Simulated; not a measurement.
# Ta2C: symmetry broken, then relaxed, part 2 of 2

The task, for Ta2C: disturb the structure and relax it again.

DFT PBE, scalar-relativistic, plane waves, PAW. Earlier steps stand in the parts before.

### Step 6. Relaxing from there

File input.yaml:

```yaml
crystal:
  lattice:
    - [3.1222583856, 0.0, 0.0]
    - [-1.5611291928, 2.7039550791, 0.0]
    - [0.0, 0.0, 4.961027497]
  atoms:
    - { symbol: Ta, position: [0.3636749448, 0.6722972581, 0.2428641805] }
    - { symbol: Ta, position: [0.6970082781, 0.3389639248, 0.7374610469] }
    - { symbol: C, position: [-0.0606832229, -0.0112611828, 0.0196747725] }
basis:
  ecutwfc: 420
kpoints:
  mp_grid: { grid: [12, 12, 8] }
hamiltonian:
  xc: pbe
scf:
  occupations: { method: gaussian, width: 0.15 }
output:
  forces: true
  stress: true
  eigenvalues: true
  write_density: true
  write_potential: true
  elf: true
  volumetric_format: npy
relax:
  adjacent_minimum: "off"
  f_tol: 0.01
  max_steps: 80
  cell: { stress_tol: 0.1 }
```

The run is started by

```
> dft run input.yaml --threads 1 --pin off --max-ram 2560MiB --backend cpu --events-out ev --progress --plain --runs-dir out
```

Standard output:

```text
Warning: RAYON_NUM_THREADS=1 ignored (pool sized by the plan → 1); use --threads N
Engine: dft, x86_64-unknown-linux-gnu
Pseudopotentials: kind: paw
Pseudopotential: Ta, paw, valence charge 13, recommended cutoff 420 eV (normal), Ta.paw
Pseudopotential: C, paw, valence charge 4, recommended cutoff 420 eV (normal), C.paw
Functional definition: PBE
  parameter kappa = 0.804
  parameter beta = 0.06672455060314922
  exchange = pbe_x(kappa = kappa, mu = beta*pi^2/3)
  correlation = pbe_c(beta = beta)
Crystal: 3 atoms, lattice volume = 41.883 Å³
Basis set: ecut = 420 eV, 809 PW (Γ), exchange–correlation on 48×48×72 points (8 copies of the dense FFT grid, shifted against one another)
Bands: 19, of which v1, the nominal top of the filled ones, is band 15 counted from 1 (14 counted from 0)
Symmetry: 1 space group operations
Space group: P1 (ITA 1), of the structure as read, at distance tolerance 3.5e-5 Å
k-points: 580 of 1152 (time reversal used)
Non-local potential: Ta, projectors of the file, l = 0: 3, l = 1: 2, l = 2: 2, l = 3: 1
Non-local potential: C, projectors of the file, l = 0: 2, l = 1: 2, l = 2: 1
PAW form: soft (Blöchl's): semilocal exchange-correlation on the pseudo side does not see the compensation charge
PAW one-centre angular grid: Ta, 590 points (default); XC on 64 Gauss nodes
PAW one-centre angular grid: C, 110 points (default); XC on 64 Gauss nodes
Initial density: superposition of atomic densities (neutral atoms: chi_scale 0, normalization atom), corrected by the library's trained network
Initial wavefunctions: pseudopotential atomic-orbital guess
Functional: x = pbe(κ = 0.804, μ = 0.2195149727645171), c = pbe(β = 0.06672455060314922)
SCF iter   1: F=—  HF=-20116.477559 eV  |F-HF|=—  |Δ(HF+E_count)|=         —  Δρ=7.45e-3  dr2=2.27e-2  ethr=1.77e-3  ⟨swp⟩=5.0  Hψ=49698  notcnv=0
preconditioner: auto → Kerker (q_TF=auto, 2.581 Å⁻¹)  [metal: Δε(μ)=0.009 eV  Ē_g=7.076 eV  σ=0.150 eV  W_gap=0.04  n_scr=10 (ndim 8)  ℏωp=21.5 eV  f_vac=0.000  D(μ)=0.65/eV (n_scr^D=2)]
SCF iter   2: F=—  HF=-20116.473473 eV  |F-HF|=—  |Δ(HF+E_count)|=   4.09e-3  Δρ=3.80e-3  dr2=4.79e-3  ethr=7.55e-5  ⟨swp⟩=1.1  Hψ=15736  notcnv=0
SCF iter   3: F=—  HF=-20116.472773 eV  |F-HF|=—  |Δ(HF+E_count)|=   7.00e-4  Δρ=1.18e-3  dr2=5.36e-4  ethr=1.60e-5  ⟨swp⟩=2.2  Hψ=14675  notcnv=0
SCF iter   4: F=—  HF=-20116.472673 eV  |F-HF|=—  |Δ(HF+E_count)|=   9.97e-5  Δρ=1.56e-4  dr2=9.22e-6  ethr=1.79e-6  ⟨swp⟩=2.4  Hψ=14097  notcnv=0
SCF iter   5: F=—  HF=-20116.472672 eV  |F-HF|=—  |Δ(HF+E_count)|=   1.68e-6  Δρ=3.60e-5  dr2=6.27e-7  ethr=3.07e-8  ⟨swp⟩=2.0  Hψ=14800  notcnv=0
SCF iter   6: F=-20116.472672 eV  HF=-20116.472672 eV  |F-HF|=1.36e-8  |Δ(HF+E_count)|=   1.15e-7  Δρ=7.08e-6  dr2=2.36e-8  ethr=3.33e-10  ⟨swp⟩=10.7  Hψ=79354  notcnv=0
SCF 1 converged in 6 iterations: F = -20116.472672 eV  dr2 = 2.36e-8
relax step   1: F+E_penalty+E_count = -20116.47267151 eV  Δ(F+E_penalty+E_count) = +0.000e0 eV  max|allowed force component| = 4.876e0 eV/Å  Δτ_max = 0.0000 Å  P = +7.680 GPa  Ω = 41.883 Å³  (6 SCF iters, dr2 threshold 1.00e-7 eV, accepted)
Crystal: 3 atoms, lattice volume = 41.719 Å³
Basis set: ecut = 420 eV, 813 PW (Γ), exchange–correlation on 48×48×72 points (8 copies of the dense FFT grid, shifted against one another)
Initial density: handed on by an earlier stage of this run
Initial wavefunctions: those handed on with the density
iter 1 solved again at ethr=8.07e-4 eV; its pass at ethr=3.10e-3 eV (dr2=2.42e-1 eV) is discarded
SCF iter   1: F=—  HF=-20117.211620 eV  |F-HF|=—  |Δ(HF+E_count)|=         —  Δρ=2.48e-2  dr2=2.49e-1  ethr=8.07e-4  ⟨swp⟩=1.0  Hψ=75978  notcnv=0
preconditioner: auto → Kerker (q_TF=auto, 2.582 Å⁻¹)  [metal: Δε(μ)=0.012 eV  Ē_g=7.187 eV  σ=0.150 eV  W_gap=0.05  n_scr=10 (ndim 8)  ℏωp=21.5 eV  f_vac=0.000  D(μ)=0.61/eV (n_scr^D=2)]
SCF iter   2: F=—  HF=-20117.155691 eV  |F-HF|=—  |Δ(HF+E_count)|=   5.59e-2  Δρ=1.33e-2  dr2=6.71e-2  ethr=8.07e-4  ⟨swp⟩=2.0  Hψ=11778  notcnv=0
SCF iter   3: F=—  HF=-20117.133073 eV  |F-HF|=—  |Δ(HF+E_count)|=   2.26e-2  Δρ=2.29e-3  dr2=2.55e-3  ethr=2.24e-4  ⟨swp⟩=2.0  Hψ=13845  notcnv=0
SCF iter   4: F=—  HF=-20117.132537 eV  |F-HF|=—  |Δ(HF+E_count)|=   5.36e-4  Δρ=6.46e-4  dr2=1.28e-4  ethr=8.50e-6  ⟨swp⟩=2.0  Hψ=14525  notcnv=0
SCF iter   5: F=—  HF=-20117.132532 eV  |F-HF|=—  |Δ(HF+E_count)|=   5.30e-6  Δρ=6.72e-5  dr2=2.18e-6  ethr=4.28e-7  ⟨swp⟩=2.4  Hψ=14957  notcnv=0
SCF iter   6: F=—  HF=-20117.132532 eV  |F-HF|=—  |Δ(HF+E_count)|=   2.28e-7  Δρ=2.39e-5  dr2=6.75e-7  ethr=1.00e-9  ⟨swp⟩=11.9  Hψ=90953  notcnv=0
SCF iter   7: F=-20117.132531 eV  HF=-20117.132531 eV  |F-HF|=1.93e-8  |Δ(HF+E_count)|=   1.07e-7  Δρ=6.20e-6  dr2=3.05e-8  ethr=1.00e-9  ⟨swp⟩=9.0  Hψ=67738  notcnv=0
SCF 2 converged in 7 iterations: F = -20117.132531 eV  dr2 = 3.05e-8
relax step   2: F+E_penalty+E_count = -20117.13253145 eV  Δ(F+E_penalty+E_count) = -6.599e-1 eV  max|allowed force component| = 1.457e0 eV/Å  Δτ_max = 0.1780 Å  P = +4.510 GPa  Ω = 41.719 Å³  energy of the carried Pulay correction = +1.890e-4 eV  (7 SCF iters, dr2 threshold 3.00e-7 eV, accepted)
Crystal: 3 atoms, lattice volume = 40.617 Å³
Basis set: ecut = 420 eV, 785 PW (Γ), exchange–correlation on 48×48×72 points (8 copies of the dense FFT grid, shifted against one another)
iter 1 solved again at ethr=9.70e-4 eV; its pass at ethr=3.10e-3 eV (dr2=2.91e-1 eV) is discarded
SCF iter   1: F=—  HF=-20117.104313 eV  |F-HF|=—  |Δ(HF+E_count)|=         —  Δρ=2.27e-2  dr2=2.93e-1  ethr=9.70e-4  ⟨swp⟩=1.0  Hψ=81612  notcnv=0
preconditioner: auto → none  [metal: Δε(μ)=0.002 eV  Ē_g=7.018 eV  σ=0.150 eV  W_gap=0.01  n_scr=8 (ndim 8)  ℏωp=21.8 eV  f_vac=0.000  D(μ)=0.76/eV (n_scr^D=2)]
SCF iter   2: F=—  HF=-20117.053616 eV  |F-HF|=—  |Δ(HF+E_count)|=   5.07e-2  Δρ=8.84e-3  dr2=3.54e-2  ethr=9.70e-4  ⟨swp⟩=2.0  Hψ=17372  notcnv=0
SCF iter   3: F=—  HF=-20117.046648 eV  |F-HF|=—  |Δ(HF+E_count)|=   6.97e-3  Δρ=5.01e-3  dr2=4.29e-3  ethr=1.18e-4  ⟨swp⟩=2.1  Hψ=18350  notcnv=0
SCF iter   4: F=—  HF=-20117.046645 eV  |F-HF|=—  |Δ(HF+E_count)|=   2.37e-6  Δρ=1.54e-3  dr2=3.48e-4  ethr=1.43e-5  ⟨swp⟩=2.4  Hψ=14754  notcnv=0
SCF iter   5: F=—  HF=-20117.046668 eV  |F-HF|=—  |Δ(HF+E_count)|=   2.24e-5  Δρ=2.24e-4  dr2=5.90e-6  ethr=1.16e-6  ⟨swp⟩=2.5  Hψ=17231  notcnv=0
SCF iter   6: F=—  HF=-20117.046671 eV  |F-HF|=—  |Δ(HF+E_count)|=   2.69e-6  Δρ=2.31e-5  dr2=6.18e-8  ethr=1.00e-9  ⟨swp⟩=9.2  Hψ=86543  notcnv=0
SCF iter   7: F=-20117.046671 eV  HF=-20117.046671 eV  |F-HF|=1.67e-10  |Δ(HF+E_count)|=   3.15e-8  Δρ=2.91e-6  dr2=1.14e-9  ethr=2.06e-10  ⟨swp⟩=6.0  Hψ=66563  notcnv=0
SCF 3 converged in 7 iterations: F = -20117.046671 eV  dr2 = 1.14e-9
relax step   3: F+E_penalty+E_count = -20117.04667056 eV  Δ(F+E_penalty+E_count) = +8.586e-2 eV  max|allowed force component| = 2.192e0 eV/Å  Δτ_max = 0.1553 Å  P = +6.741 GPa  Ω = 40.617 Å³  energy of the carried Pulay correction = +1.475e-3 eV  (7 SCF iters, dr2 threshold 3.00e-7 eV, rejected (line search))
Crystal: 3 atoms, lattice volume = 42.053 Å³
Basis set: ecut = 420 eV, 829 PW (Γ), exchange–correlation on 48×48×72 points (8 copies of the dense FFT grid, shifted against one another)
iter 1 solved again at ethr=3.70e-4 eV; its pass at ethr=3.10e-3 eV (dr2=1.11e-1 eV) is discarded
SCF iter   1: F=—  HF=-20117.319797 eV  |F-HF|=—  |Δ(HF+E_count)|=         —  Δρ=1.17e-2  dr2=1.12e-1  ethr=3.70e-4  ⟨swp⟩=1.0  Hψ=79167  notcnv=0
preconditioner: auto → Kerker (q_TF=auto, 2.579 Å⁻¹)  [metal: Δε(μ)=0.051 eV  Ē_g=7.114 eV  σ=0.150 eV  W_gap=0.19  n_scr=10 (ndim 8)  ℏωp=21.4 eV  f_vac=0.000  D(μ)=0.62/eV (n_scr^D=2)]
SCF iter   2: F=—  HF=-20117.304478 eV  |F-HF|=—  |Δ(HF+E_count)|=   1.53e-2  Δρ=6.26e-3  dr2=3.48e-2  ethr=3.70e-4  ⟨swp⟩=1.7  Hψ=11490  notcnv=0
SCF iter   3: F=—  HF=-20117.296885 eV  |F-HF|=—  |Δ(HF+E_count)|=   7.59e-3  Δρ=1.56e-3  dr2=3.60e-3  ethr=1.16e-4  ⟨swp⟩=2.1  Hψ=13130  notcnv=0
SCF iter   4: F=—  HF=-20117.296067 eV  |F-HF|=—  |Δ(HF+E_count)|=   8.18e-4  Δρ=4.72e-4  dr2=9.01e-5  ethr=1.20e-5  ⟨swp⟩=2.0  Hψ=14484  notcnv=0
SCF iter   5: F=—  HF=-20117.296045 eV  |F-HF|=—  |Δ(HF+E_count)|=   2.14e-5  Δρ=7.91e-5  dr2=2.95e-6  ethr=3.00e-7  ⟨swp⟩=2.0  Hψ=15060  notcnv=0
SCF iter   6: F=—  HF=-20117.296046 eV  |F-HF|=—  |Δ(HF+E_count)|=   1.96e-7  Δρ=1.73e-5  dr2=1.55e-7  ethr=9.83e-9  ⟨swp⟩=2.1  Hψ=15044  notcnv=0
SCF iter   7: F=—  HF=-20117.296046 eV  |F-HF|=—  |Δ(HF+E_count)|=   3.71e-8  Δρ=3.06e-6  dr2=6.08e-9  ethr=5.17e-10  ⟨swp⟩=2.0  Hψ=15298  notcnv=0
SCF iter   8: F=—  HF=-20117.296046 eV  |F-HF|=—  |Δ(HF+E_count)|=  5.82e-10  Δρ=1.07e-6  dr2=1.09e-9  ethr=2.03e-11  ⟨swp⟩=2.1  Hψ=15436  notcnv=0
SCF iter   9: F=-20117.296046 eV  HF=-20117.296046 eV  |F-HF|=3.64e-12  |Δ(HF+E_count)|=  1.46e-10  Δρ=2.23e-7  dr2=1.86e-11  ethr=1.00e-12  ⟨swp⟩=5.4  Hψ=56104  notcnv=0
SCF 4 converged in 9 iterations: F = -20117.296046 eV  dr2 = 1.86e-11
relax step   4: F+E_penalty+E_count = -20117.29604556 eV  Δ(F+E_penalty+E_count) = -1.635e-1 eV  max|allowed force component| = 2.050e-1 eV/Å  Δτ_max = 0.0975 Å  P = -1.297 GPa  Ω = 42.053 Å³  energy of the carried Pulay correction = -1.948e-4 eV  (9 SCF iters, accepted)
Crystal: 3 atoms, lattice volume = 41.843 Å³
iter 1 solved again at ethr=8.95e-6 eV; its pass at ethr=3.10e-3 eV (dr2=2.68e-3 eV) is discarded
SCF iter   1: F=—  HF=-20117.300394 eV  |F-HF|=—  |Δ(HF+E_count)|=         —  Δρ=2.22e-3  dr2=2.63e-3  ethr=8.95e-6  ⟨swp⟩=2.0  Hψ=68065  notcnv=0
preconditioner: auto → Kerker (q_TF=auto, 2.581 Å⁻¹)  [metal: Δε(μ)=0.025 eV  Ē_g=7.100 eV  σ=0.150 eV  W_gap=0.09  n_scr=10 (ndim 8)  ℏωp=21.5 eV  f_vac=0.000  D(μ)=0.62/eV (n_scr^D=2)]
SCF iter   2: F=—  HF=-20117.299965 eV  |F-HF|=—  |Δ(HF+E_count)|=   4.29e-4  Δρ=1.06e-3  dr2=5.38e-4  ethr=8.76e-6  ⟨swp⟩=2.0  Hψ=13363  notcnv=0
SCF iter   3: F=—  HF=-20117.299856 eV  |F-HF|=—  |Δ(HF+E_count)|=   1.09e-4  Δρ=2.92e-4  dr2=5.97e-5  ethr=1.79e-6  ⟨swp⟩=2.2  Hψ=13468  notcnv=0
SCF iter   4: F=—  HF=-20117.299842 eV  |F-HF|=—  |Δ(HF+E_count)|=   1.48e-5  Δρ=5.29e-5  dr2=2.40e-6  ethr=1.99e-7  ⟨swp⟩=2.0  Hψ=14331  notcnv=0
SCF iter   5: F=-20117.299841 eV  HF=-20117.299841 eV  |F-HF|=8.16e-8  |Δ(HF+E_count)|=   7.23e-7  Δρ=1.40e-5  dr2=1.20e-7  ethr=1.00e-9  ⟨swp⟩=10.9  Hψ=84832  notcnv=0
SCF 5 converged in 5 iterations: F = -20117.299841 eV  dr2 = 1.20e-7
relax step   5: F+E_penalty+E_count = -20117.29984073 eV  Δ(F+E_penalty+E_count) = -3.795e-3 eV  max|allowed force component| = 4.205e-2 eV/Å  Δτ_max = 0.0131 Å  P = +0.381 GPa  Ω = 41.843 Å³  energy of the carried Pulay correction = +4.634e-5 eV  (5 SCF iters, dr2 threshold 3.00e-7 eV, accepted)
Crystal: 3 atoms, lattice volume = 41.887 Å³
iter 1 solved again at ethr=3.28e-7 eV; its pass at ethr=3.10e-3 eV (dr2=9.85e-5 eV) is discarded
SCF iter   1: F=—  HF=-20117.299953 eV  |F-HF|=—  |Δ(HF+E_count)|=         —  Δρ=3.38e-4  dr2=9.51e-5  ethr=3.28e-7  ⟨swp⟩=2.0  Hψ=66467  notcnv=0
preconditioner: auto → Kerker (q_TF=auto, 2.581 Å⁻¹)  [metal: Δε(μ)=0.038 eV  Ē_g=7.080 eV  σ=0.150 eV  W_gap=0.14  n_scr=10 (ndim 8)  ℏωp=21.5 eV  f_vac=0.000  D(μ)=0.63/eV (n_scr^D=2)]
SCF iter   2: F=—  HF=-20117.299937 eV  |F-HF|=—  |Δ(HF+E_count)|=   1.50e-5  Δρ=1.23e-4  dr2=1.65e-5  ethr=3.17e-7  ⟨swp⟩=2.0  Hψ=13491  notcnv=0
SCF iter   3: F=—  HF=-20117.299934 eV  |F-HF|=—  |Δ(HF+E_count)|=   3.40e-6  Δρ=4.44e-5  dr2=2.49e-6  ethr=5.51e-8  ⟨swp⟩=2.1  Hψ=13275  notcnv=0
SCF iter   4: F=-20117.299933 eV  HF=-20117.299933 eV  |F-HF|=3.28e-8  |Δ(HF+E_count)|=   7.88e-7  Δρ=7.68e-6  dr2=4.76e-8  ethr=1.00e-9  ⟨swp⟩=7.5  Hψ=74629  notcnv=0
SCF 6 converged in 4 iterations: F = -20117.299933 eV  dr2 = 4.76e-8
relax step   6: F+E_penalty+E_count = -20117.29993327 eV  Δ(F+E_penalty+E_count) = -9.253e-5 eV  max|allowed force component| = 9.875e-4 eV/Å  Δτ_max = 0.0012 Å  P = +0.021 GPa  Ω = 41.887 Å³  energy of the carried Pulay correction = -4.224e-6 eV  (4 SCF iters, dr2 threshold 3.00e-7 eV, accepted)
Initial wavefunctions: pseudopotential atomic-orbital guess (no wavefunctions were taken with the density)
iter 1 solved again at ethr=1.56e-7 eV; its pass at ethr=3.10e-3 eV (dr2=4.69e-5 eV) is discarded
SCF iter   1: F=—  HF=-20117.299933 eV  |F-HF|=—  |Δ(HF+E_count)|=         —  Δρ=7.79e-6  dr2=4.87e-8  ethr=1.56e-7  ⟨swp⟩=3.5  Hψ=76082  notcnv=0
preconditioner: auto → Kerker (q_TF=auto, 2.581 Å⁻¹)  [metal: Δε(μ)=0.039 eV  Ē_g=7.082 eV  σ=0.150 eV  W_gap=0.15  n_scr=10 (ndim 8)  ℏωp=21.5 eV  f_vac=0.000  D(μ)=0.63/eV (n_scr^D=2)]
SCF iter   2: F=—  HF=-20117.299934 eV  |F-HF|=—  |Δ(HF+E_count)|=   1.20e-6  Δρ=5.02e-6  dr2=2.44e-8  ethr=1.62e-10  ⟨swp⟩=2.5  Hψ=19700  notcnv=0
SCF iter   3: F=—  HF=-20117.299934 eV  |F-HF|=—  |Δ(HF+E_count)|=   6.26e-9  Δρ=8.88e-7  dr2=4.68e-10  ethr=8.14e-11  ⟨swp⟩=2.0  Hψ=14513  notcnv=0
SCF iter   4: F=-20117.299934 eV  HF=-20117.299934 eV  |F-HF|=1.82e-11  |Δ(HF+E_count)|=  9.46e-11  Δρ=3.75e-7  dr2=3.42e-11  ethr=1.00e-12  ⟨swp⟩=7.5  Hψ=56954  notcnv=0
SCF 7 converged in 4 iterations: F = -20117.299934 eV  dr2 = 3.42e-11
relax step   7: F+E_penalty+E_count = -20117.29993434 eV  Δ(F+E_penalty+E_count) = -1.074e-6 eV  max|allowed force component| = 1.242e-3 eV/Å  Δτ_max = 0.0000 Å  P = +0.023 GPa  Ω = 41.887 Å³  stress off target by 2.58e-2 GPa  SCF on the basis re-selected at this cell (its energy is not comparable with the rows above)  (4 SCF iters)
basis re-selected at this cell: Δ(F+E_penalty+E_count) = -1.074e-6 eV, ΔP = +0.002 GPa vs the last step (what re-selecting the basis moved, of the pressure what is left beyond the Pulay correction that the steps carried, after the strain that the cell walked since its last selection, with what the two solves' SCF thresholds leave and, on support functions, any second-order correction that the steps lacked; it is no measure of the basis error at this ecutwfc). This SCF's stress stands 2.58e-2 GPa from its target on what of the cell is left free (relax.cell.stress_tol is 1.00e-1 GPa) and its largest allowed force component is 1.24e-3 eV/Å (relax.f_tol is 1.00e-2 eV/Å): within both
SCF converged after 4 iterations
Free energy (F): -20117.299934 eV
Harris-Foulkes:  -20117.299934 eV  (|F-HF|=1.82e-11)
Internal energy: -20117.292851 eV  (E = F + TS)
E sigma→0 (E₀):  -20117.296393 eV
Entropy (-TS):   -0.007083 eV (-2.361 meV/atom)
Fermi energy:    18.266855 eV
--- Per-component energies (eV) ---
  E_band       = -199.359568
  E_kinetic    = 820.333485
  E_local      = -1202.553503  (includes V_loc(G=0)·N_el)
  E_nonlocal   = 54.549029
  E_hartree    = 414.962058
  E_xc         = -486.065409
  E_vxc        = -469.079702  (∫ρ·V_xc dr)
  E_paw        = -16892.170031  (= ΣΔE_a)
  E_vpaw       = -232.533380  (= ΣTr[D̂ρ^β])
  E_aug_tail   = 0.000285  (compensation charges beyond the density's cutoff)
  E_ewald      = -2826.348765
  E_smearing   = -0.007083  (= −TS)
  E_closure    = -0.000000  (closes the sum)
  Σ components = -20117.299934   (vs F -20117.299934, Δ=0.00e0)
--- Forces (eV/Å), atoms counted from 1 ---
  atom   1  Ta    -0.00029858    -0.00029800    -0.00111004
  atom   2  Ta    -0.00005928     0.00004564     0.00124225
  atom   3  C      0.00035779     0.00025238    -0.00013201
  max |Σ_I F_I| component: 1.95e-7 eV/Å
--- Stress (GPa, compression-positive) ---
        0.018891       0.000652      -0.000650
        0.000652       0.023660      -0.000049
       -0.000650      -0.000049       0.025760
  P = ⅓ Tr σ = 0.0228 GPa (0.228 kbar)
--- Band table (eV; the first three rows and the last of 580) ---
  k-point 0: bands = ["-49.6306", "-49.5669", "-16.5834", "-15.9405", "-15.9405", "-15.8336", "-15.8336", "-15.7499", "5.3012", "11.4843", "14.6837", "14.6839", "15.1492", "18.2549", "18.7516", "18.7519", "19.3491", "19.3493", "20.5669"]
  k-point 1: bands = ["-49.6282", "-49.5693", "-16.5537", "-15.9365", "-15.9365", "-15.8377", "-15.8376", "-15.7836", "5.3634", "11.3644", "14.6445", "14.6447", "15.2609", "18.0734", "18.6057", "18.6060", "19.5012", "19.5014", "20.8124"]
  k-point 2: bands = ["-49.6213", "-49.5763", "-16.4686", "-15.9251", "-15.9251", "-15.8782", "-15.8491", "-15.8491", "5.5214", "11.0750", "14.5568", "14.5570", "15.5699", "17.6522", "18.3051", "18.3054", "19.9935", "19.9936", "21.2833"]
  k-point 579: bands = ["-49.5653", "-49.5650", "-16.5610", "-16.5351", "-16.0246", "-16.0082", "-15.9758", "-15.9567", "6.9127", "11.5478", "13.6839", "14.6951", "15.7698", "17.0272", "17.2025", "19.7418", "19.7552", "22.4424", "22.9541"]
--- Relaxed structure (6 steps of the walk, 5 accepted, 1 SCFs on fresh bases) ---
  F+E_penalty+E_count = -20117.29993434 eV   max|allowed force component| = 1.242e-3 eV/Å   (the final SCF, on the basis selected at the relaxed cell)
  cell:  # Å, volume = 41.8869 Å³
    - [3.1221320409882964, -6.830553170806305e-6, -2.65715386753931e-6]
    - [-1.561071935926716, 2.703807583322019, -2.0843856469216215e-6]
    - [-4.222012329735229e-6, -6.261864829010836e-6, 4.9619413915945145]
  atoms:
    - { symbol: Ta, position: [0.3333441081142248, 0.6666757243212742, 0.25254578815030143] }
    - { symbol: Ta, position: [0.6666619173227534, 0.33332776184406393, 0.747453155911048] }
    - { symbol: C, position: [-6.025436978356519e-6, -3.4860653383488795e-6, 1.0558386506060198e-6] }
```

Run time: 4.1 min. Hardware: 1 thread of Intel Xeon Platinum 8488C (Sapphire Rapids), shared host; peak memory 0.81 GiB.

Step by step:

| step | E - E(step 1) (eV/cell) | largest force component (eV/Å) | pressure (GPa) | volume (Å³) |
| --- | --- | --- | --- | --- |
| 1 | 0.0000 | 4.8759 | 7.68 | 41.88 |
| 2 | -0.6599 | 1.4575 | 4.51 | 41.72 |
| 3 | -0.5740 | 2.1916 | 6.74 | 40.62 |
| 4 | -0.8234 | 0.2050 | -1.30 | 42.05 |
| 5 | -0.8272 | 0.0421 | 0.38 | 41.84 |
| 6 | -0.8273 | 0.0010 | 0.02 | 41.89 |
| 7 | -0.8273 | 0.0012 | 0.02 | 41.89 |

Step 1 is the start. Step 7 repeats the geometry before it on a plane-wave basis chosen anew for that cell, so its energy need not be comparable with the rows above. Step 3 was tried and not accepted.

|  | before | after | change |
| --- | --- | --- | --- |
| a (Å) | 3.122 | 3.122 | 0.0 % |
| b (Å) | 3.122 | 3.122 | 0.0 % |
| c (Å) | 4.961 | 4.962 | 0.0 % |
| volume (Å³/atom) | 13.96 | 13.96 | 0.0 % |
| shortest distance (Å) | 1.912 | 2.195 | +14.8 % |
| space group (0.01 Å) | P1 | P-3m1 | changed |

Density in a lattice plane of the grid's cell (edges 3.12 and 4.96 Å, at 0.333 of the third edge), which holds Ta.

Ten even steps from '0' (0.19 e/Å³) to '9' (4.54 e/Å³):
```
0000000000010000
0000000013443210
0000000247887521
0000001479999852
0000001489879962
0000001479999852
0000000247888531
0000000013443210
0000000000110000
0000000000000000
0000000000000000
0000000000000000
0000000000000000
0011100000000000
0111110000000000
0111100000000000
0011100000000000
0000000000000000
0000000000000000
0000000000000000
```
Columns run along the first of these edges and rows up along the second, over one cell in 16 and 20 even steps from the bottom left corner. Atoms in the plane (fractional): Ta at (0.67, 0.75).

ELF in the same plane.

Ten even steps from ' ' (0.06) to '@' (0.75):
```
**%%@@@@%%##==::..::::::::..::==
==**##%%##==::::==**####**==::::
::==++**==::::==%%@@@@@@@@%%**::
..::--==::..--##@@##==--**@@%%==
....----::..==%%@@++    --%%@@**
....----::..--%%@@##----**@@@@++
..::==++--..::++%%@@%%%%@@@@##--
::==****++::..::==##%%%%##++--..
--++****++==--::::::------::..::
==================----------====
--::::::::--==****##########**++
::..........--++##@@@@@@@@%%**--
....::::....::--**%%@@@@%%##==::
..::------::..::==**%%%%##++--..
..--====--::....--++****++--::..
..::------::....::--======--....
::::::--::::::::::----------::::
============--------------------
**########**++==--::::::::--==++
##%%@@@@%%%%**==::........::--++
```
Columns run along the first of these edges and rows up along the second, over one cell in 16 and 20 even steps from the bottom left corner. Atoms in the plane (fractional): Ta at (0.67, 0.75).

Both are smooth fields of the valence electrons: close to the nuclei they are not physical.

Outside the cores ELF peaks at 0.78 in the shell around C, 0.7 Å from C; 0.75 between the atoms, 1.7 Å from Ta.

### Step 7. What came out

What follows sums up all 2 parts. Changes of volume or cell count from the first structure of part 1.

| quantity | value |
| --- | --- |
| cost of the disturbance | 275.7 meV/atom |
| end of the relaxation, from the reference | -0.0 meV/atom |
| final space group | P-3m1 (tolerance 0.05 Å; reference P-3m1) |
| volume change | +0.01 % |
| step 5, run with xc_grid 4 (against step 4) | 0.0 meV/atom |

The relaxation returns to the undisturbed structure, within 1.5 meV/atom: a sign of a true local minimum against this disturbance. Spin-orbit coupling is left out for Ta.
